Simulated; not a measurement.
# AlNi: tests of the settings

The task, for AlNi: see how the mixing preconditioner moves the results, then see how the SCF method moves the results.

Method: DFT PBEsol, scalar-relativistic, plane waves, PAW.

1 further run of the same task is left out (set aside as unsound or not needed). Runs told in other sessions of the task aren't counted.

## (1) The system as given

Symmetry: Cmmm, No. 65, orthorhombic system. Conventional cell: a = 3.877 Å, b = 3.906 Å, c = 3.099 Å, α = 90.00°, β = 90.00°, γ = 90.00°. Al (site symmetry mmm) has 8 Ni at 2.48 to 2.49 Å and 4 Al at 2.75 Å in its first shell of neighbours. Around Ni (site symmetry mmm) lie 8 Al at 2.48 to 2.49 Å and 4 Ni at 2.75 Å.

As a file:

```
CELL_PARAMETERS angstrom
1.93869 -1.95319 0.00000
1.93869 1.95319 0.00000
0.00000 0.00000 3.09943
ATOMIC_POSITIONS crystal
Al 0.00000 0.00000 0.00000
Ni 0.50000 0.50000 0.50000
```

Source of the structure: the Materials Project (structure only). It is taken as it stands there.

## (2) The base run, which the others are set against

The input, input.yaml:

```yaml
crystal:
  lattice:
    - [1.938694, -1.95319015, 0.0]
    - [1.938694, 1.95319015, 0.0]
    - [0.0, 0.0, 3.0994300413]
  atoms:
    - { symbol: Al, position: [0.0, 0.0, 0.0] }
    - { symbol: Ni, position: [0.5, 0.5, 0.5] }
basis:
  ecutwfc: 420
kpoints:
  mp_grid: { grid: [16, 16, 14] }
hamiltonian:
  xc: pbesol
scf:
  occupations: { method: gaussian, width: 0.1 }
output:
  forces: true
  stress: true
  eigenvalues: true
  populations: true
```

Its results, from an earlier run: -3165.4098 eV/atom at zero smearing, pressure 0.35 GPa, largest force 0.000 eV/Å, no gap on the mesh, in 6 SCF cycles and 6.2 s.

## (3) Mixing preconditioner: kerker

input.yaml, as its differences from that of step 2:

```diff
@@ -16,2 +16,6 @@
   occupations: { method: gaussian, width: 0.1 }
+  mixing: { preconditioner: kerker }
+  max_iter: 120
+  lower_state_search: "off"
+  initial_density: { chi_scale: 0, normalization: atom }
 output:
@@ -20,2 +24 @@
   eigenvalues: true
-  populations: true
```

Started as:

```sh
$ dft run input.yaml --threads 1 --pin off --max-ram 2560MiB --backend cpu --events-out ev --progress --plain --runs-dir out
```

Output, cut to the lines that bear on the results:

```text
Warning: RAYON_NUM_THREADS=1 ignored (pool sized by the plan → 1); use --threads N
[...]
Pseudopotentials: kind: paw
Pseudopotential: Al, paw, valence charge 3, recommended cutoff 420 eV (normal), Al.paw
Pseudopotential: Ni, paw, valence charge 18, recommended cutoff 420 eV (normal), Ni.paw
Functional definition: PBEsol
[...]
Crystal: 2 atoms, lattice volume = 23.473 Å³
Basis set: ecut = 420 eV, 475 PW (Γ), exchange–correlation on 40×40×48 points (8 copies of the dense FFT grid, shifted against one another)
Bands: 15, of which v1, the nominal top of the filled ones, is band 11 counted from 1 (10 counted from 0)
Symmetry: 8 space group operations
Space group: Cmmm (ITA 65), of the structure as read, at distance tolerance 2.9e-5 Å
k-points: 584 of 3584
[...]
SCF iter   1: F=—  HF=-6331.243474 eV  |F-HF|=—  |Δ(HF+E_count)|=         —  Δρ=9.98e-2  dr2=2.23e0  ethr=3.10e-3  ⟨swp⟩=4.2  Hψ=39267  notcnv=0
[...]
SCF iter   9: F=-6330.821968 eV  HF=-6330.821968 eV  |F-HF|=2.86e-9  |Δ(HF+E_count)|=   8.07e-8  Δρ=5.19e-6  dr2=5.06e-9  ethr=4.76e-10  ⟨swp⟩=4.9  Hψ=36018  notcnv=0
[...]
SCF converged after 9 iterations
Free energy (F): -6330.821968 eV
[...]
E sigma→0 (E₀):  -6330.819518 eV
Entropy (-TS):   -0.004900 eV (-2.450 meV/atom)
Fermi energy:    14.183588 eV
[...]
--- Forces (eV/Å), atoms counted from 1 ---
  atom   1  Al    -0.00000000     0.00000000     0.00000000
  atom   2  Ni     0.00000000    -0.00000000     0.00000000
[...]
--- Stress (GPa, compression-positive) ---
        3.345746      -0.000000      -0.000000
       -0.000000       1.785341       0.000000
       -0.000000       0.000000      -4.091808
  P = ⅓ Tr σ = 0.3464 GPa (3.464 kbar)
--- Band table (eV; the first three rows and the last of 584) ---
  k-point 0: bands = ["-88.8831", "-49.4527", "-49.4162", "-49.4120", "2.8660", "10.7308", "10.8723", "12.5150", "12.5349", "12.8290", "17.0829", "21.1863", "21.2299", "21.3304", "22.7965"]
[...]
```

It took 6.3 s on 1 thread of Intel Xeon 6975P-C (Granite Rapids), shared host; peak memory 0.46 GiB.

Read-out: -3165.4098 eV/atom at zero smearing, pressure 0.35 GPa and no gap on the mesh.

## (4) Mixing preconditioner: kerker-dos

input.yaml, as its differences from that of step 3:

```diff
@@ -16,3 +16,3 @@
   occupations: { method: gaussian, width: 0.1 }
-  mixing: { preconditioner: kerker }
+  mixing: { preconditioner: kerker_dos }
   max_iter: 120
```

Started as:

```sh
$ dft run input.yaml --threads 1 --pin off --max-ram 2560MiB --backend cpu --events-out ev --progress --plain --runs-dir out
```

Output, cut to the lines that bear on the results:

```text
Warning: RAYON_NUM_THREADS=1 ignored (pool sized by the plan → 1); use --threads N
[...]
[... 4 set-up lines as earlier in the session ...]
[...]
Crystal: 2 atoms, lattice volume = 23.473 Å³
Basis set: ecut = 420 eV, 475 PW (Γ), exchange–correlation on 40×40×48 points (8 copies of the dense FFT grid, shifted against one another)
Bands: 15, of which v1, the nominal top of the filled ones, is band 11 counted from 1 (10 counted from 0)
[... 2 set-up lines as earlier in the session ...]
k-points: 584 of 3584
[...]
SCF iter   1: F=—  HF=-6331.243474 eV  |F-HF|=—  |Δ(HF+E_count)|=         —  Δρ=9.98e-2  dr2=2.23e0  ethr=3.10e-3  ⟨swp⟩=4.2  Hψ=39267  notcnv=0
[...]
the search or the solves at the SCF's close seem to have found levels that the self-consistency loop had missed (the run counts 1). By its estimate they hold under 1e-12 electrons; where the run keeps them, the occupations were computed again with them
[...]
SCF converged after 9 iterations
Free energy (F): -6330.821968 eV
[...]
E sigma→0 (E₀):  -6330.819518 eV
Entropy (-TS):   -0.004900 eV (-2.450 meV/atom)
Fermi energy:    14.183614 eV
[...]
--- Forces (eV/Å), atoms counted from 1 ---
  atom   1  Al     0.00000000     0.00000000     0.00000000
  atom   2  Ni     0.00000000    -0.00000000     0.00000000
[...]
--- Stress (GPa, compression-positive) ---
        3.345260      -0.000000      -0.000000
       -0.000000       1.784838       0.000000
       -0.000000       0.000000      -4.092153
  P = ⅓ Tr σ = 0.3460 GPa (3.460 kbar)
--- Band table (eV; the first three rows and the last of 584) ---
  k-point 0: bands = ["-88.8830", "-49.4527", "-49.4162", "-49.4119", "2.8660", "10.7309", "10.8723", "12.5150", "12.5349", "12.8291", "17.0829", "21.1863", "21.2299", "21.3304", "22.7965"]
[...]
```

Wall time 8 s (1 thread of Intel Xeon 6975P-C (Granite Rapids), shared host); peak memory 0.47 GiB.

This run gives -3165.4098 eV/atom at zero smearing, pressure 0.35 GPa and no gap on the mesh.

## (5) Mixing preconditioner: ldos

input.yaml, as its differences from that of step 4:

```diff
@@ -16,3 +16,3 @@
   occupations: { method: gaussian, width: 0.1 }
-  mixing: { preconditioner: kerker_dos }
+  mixing: { preconditioner: ldos }
   max_iter: 120
```

Started as:

```sh
$ dft run input.yaml --threads 1 --pin off --max-ram 2560MiB --backend cpu --events-out ev --progress --plain --runs-dir out
```

Output, cut to the lines that bear on the results:

```text
Warning: RAYON_NUM_THREADS=1 ignored (pool sized by the plan → 1); use --threads N
[...]
[... 4 set-up lines as earlier in the session ...]
[...]
Crystal: 2 atoms, lattice volume = 23.473 Å³
Basis set: ecut = 420 eV, 475 PW (Γ), exchange–correlation on 40×40×48 points (8 copies of the dense FFT grid, shifted against one another)
Bands: 15, of which v1, the nominal top of the filled ones, is band 11 counted from 1 (10 counted from 0)
[... 2 set-up lines as earlier in the session ...]
k-points: 584 of 3584
[...]
SCF iter   1: F=—  HF=-6331.243474 eV  |F-HF|=—  |Δ(HF+E_count)|=         —  Δρ=9.98e-2  dr2=2.23e0  ethr=3.10e-3  ⟨swp⟩=4.2  Hψ=39267  notcnv=0
[...]
SCF iter   8: F=-6330.821968 eV  HF=-6330.821968 eV  |F-HF|=1.13e-9  |Δ(HF+E_count)|=   1.70e-8  Δρ=6.27e-6  dr2=4.55e-9  ethr=3.38e-10  ⟨swp⟩=3.0  Hψ=31667  notcnv=0
[...]
SCF converged after 8 iterations
Free energy (F): -6330.821968 eV
[...]
E sigma→0 (E₀):  -6330.819518 eV
Entropy (-TS):   -0.004900 eV (-2.450 meV/atom)
Fermi energy:    14.183542 eV
[...]
--- Forces (eV/Å), atoms counted from 1 ---
  atom   1  Al     0.00000000     0.00000000     0.00000000
  atom   2  Ni    -0.00000000    -0.00000000     0.00000000
[...]
--- Stress (GPa, compression-positive) ---
        3.346409      -0.000000      -0.000000
       -0.000000       1.786012       0.000000
       -0.000000       0.000000      -4.091375
  P = ⅓ Tr σ = 0.3470 GPa (3.470 kbar)
--- Band table (eV; the first three rows and the last of 584) ---
  k-point 0: bands = ["-88.8832", "-49.4528", "-49.4163", "-49.4121", "2.8660", "10.7308", "10.8722", "12.5149", "12.5348", "12.8290", "17.0829", "21.1863", "21.2299", "21.3304", "22.7965"]
[...]
```

It took 6.8 s on 1 thread of Intel Xeon 6975P-C (Granite Rapids), shared host; peak memory 0.47 GiB.

Read-out: -3165.4098 eV/atom at zero smearing, pressure 0.35 GPa and no gap on the mesh.

## (6) Mixing preconditioner: resta

input.yaml, as its differences from that of step 5:

```diff
@@ -16,3 +16,3 @@
   occupations: { method: gaussian, width: 0.1 }
-  mixing: { preconditioner: ldos }
+  mixing: { preconditioner: resta, eps_inf: 10 }
   max_iter: 120
```

Started as:

```sh
$ dft run input.yaml --threads 1 --pin off --max-ram 2560MiB --backend cpu --events-out ev --progress --plain --runs-dir out
```

Output, cut to the lines that bear on the results:

```text
Warning: RAYON_NUM_THREADS=1 ignored (pool sized by the plan → 1); use --threads N
[...]
[... 4 set-up lines as earlier in the session ...]
[...]
Crystal: 2 atoms, lattice volume = 23.473 Å³
Basis set: ecut = 420 eV, 475 PW (Γ), exchange–correlation on 40×40×48 points (8 copies of the dense FFT grid, shifted against one another)
Bands: 15, of which v1, the nominal top of the filled ones, is band 11 counted from 1 (10 counted from 0)
[... 2 set-up lines as earlier in the session ...]
k-points: 584 of 3584
[...]
SCF iter   1: F=—  HF=-6331.243474 eV  |F-HF|=—  |Δ(HF+E_count)|=         —  Δρ=9.98e-2  dr2=2.23e0  ethr=3.10e-3  ⟨swp⟩=4.2  Hψ=39267  notcnv=0
[...]
the search or the solves at the SCF's close seem to have found levels that the self-consistency loop had missed (the run counts 1). By its estimate they hold under 1e-12 electrons; where the run keeps them, the occupations were computed again with them
[...]
SCF converged after 9 iterations
Free energy (F): -6330.821968 eV
[...]
E sigma→0 (E₀):  -6330.819518 eV
Entropy (-TS):   -0.004900 eV (-2.450 meV/atom)
Fermi energy:    14.183601 eV
[...]
--- Forces (eV/Å), atoms counted from 1 ---
  atom   1  Al     0.00000000     0.00000000     0.00000000
  atom   2  Ni     0.00000000    -0.00000000     0.00000000
[...]
--- Stress (GPa, compression-positive) ---
        3.345535      -0.000000      -0.000000
       -0.000000       1.785121       0.000000
       -0.000000       0.000000      -4.091959
  P = ⅓ Tr σ = 0.3462 GPa (3.462 kbar)
--- Band table (eV; the first three rows and the last of 584) ---
  k-point 0: bands = ["-88.8831", "-49.4527", "-49.4162", "-49.4120", "2.8660", "10.7308", "10.8723", "12.5150", "12.5349", "12.8291", "17.0829", "21.1863", "21.2299", "21.3304", "22.7965"]
[...]
```

Run time: 8 s. Hardware: 1 thread of Intel Xeon 6975P-C (Granite Rapids), shared host; peak memory 0.47 GiB.

Result: -3165.4098 eV/atom at zero smearing, pressure 0.35 GPa and no gap on the mesh.

## (7) Summary: the mixing preconditioner

All start from plain superposed atomic densities.

```
mixing preconditioner  converged  SCF cycles  energy above the lowest (meV/atom)  CPU time
               kerker        yes           9                                0.00     6.4 s
           kerker-dos        yes           9                                0.00     8.1 s
                 ldos        yes           8                                0.00     6.8 s
                resta        yes           9                                0.00       8 s
```

The times were taken beside other jobs on the same host; read them as orders of magnitude.

Residual dr2 (eV) at cycles 1, 3, 5 and 9:

```
mixing preconditioner        1        3        5        9
               kerker  2.2e+00  3.9e-01  3.7e-03  5.1e-09
           kerker-dos  2.2e+00  3.9e-01  2.9e-03  1.8e-08
                 ldos  2.2e+00  6.3e-01  1.8e-03     done
                resta  2.2e+00  3.5e-01  2.1e-03  9.0e-09
```

[end of part 1 of 2]
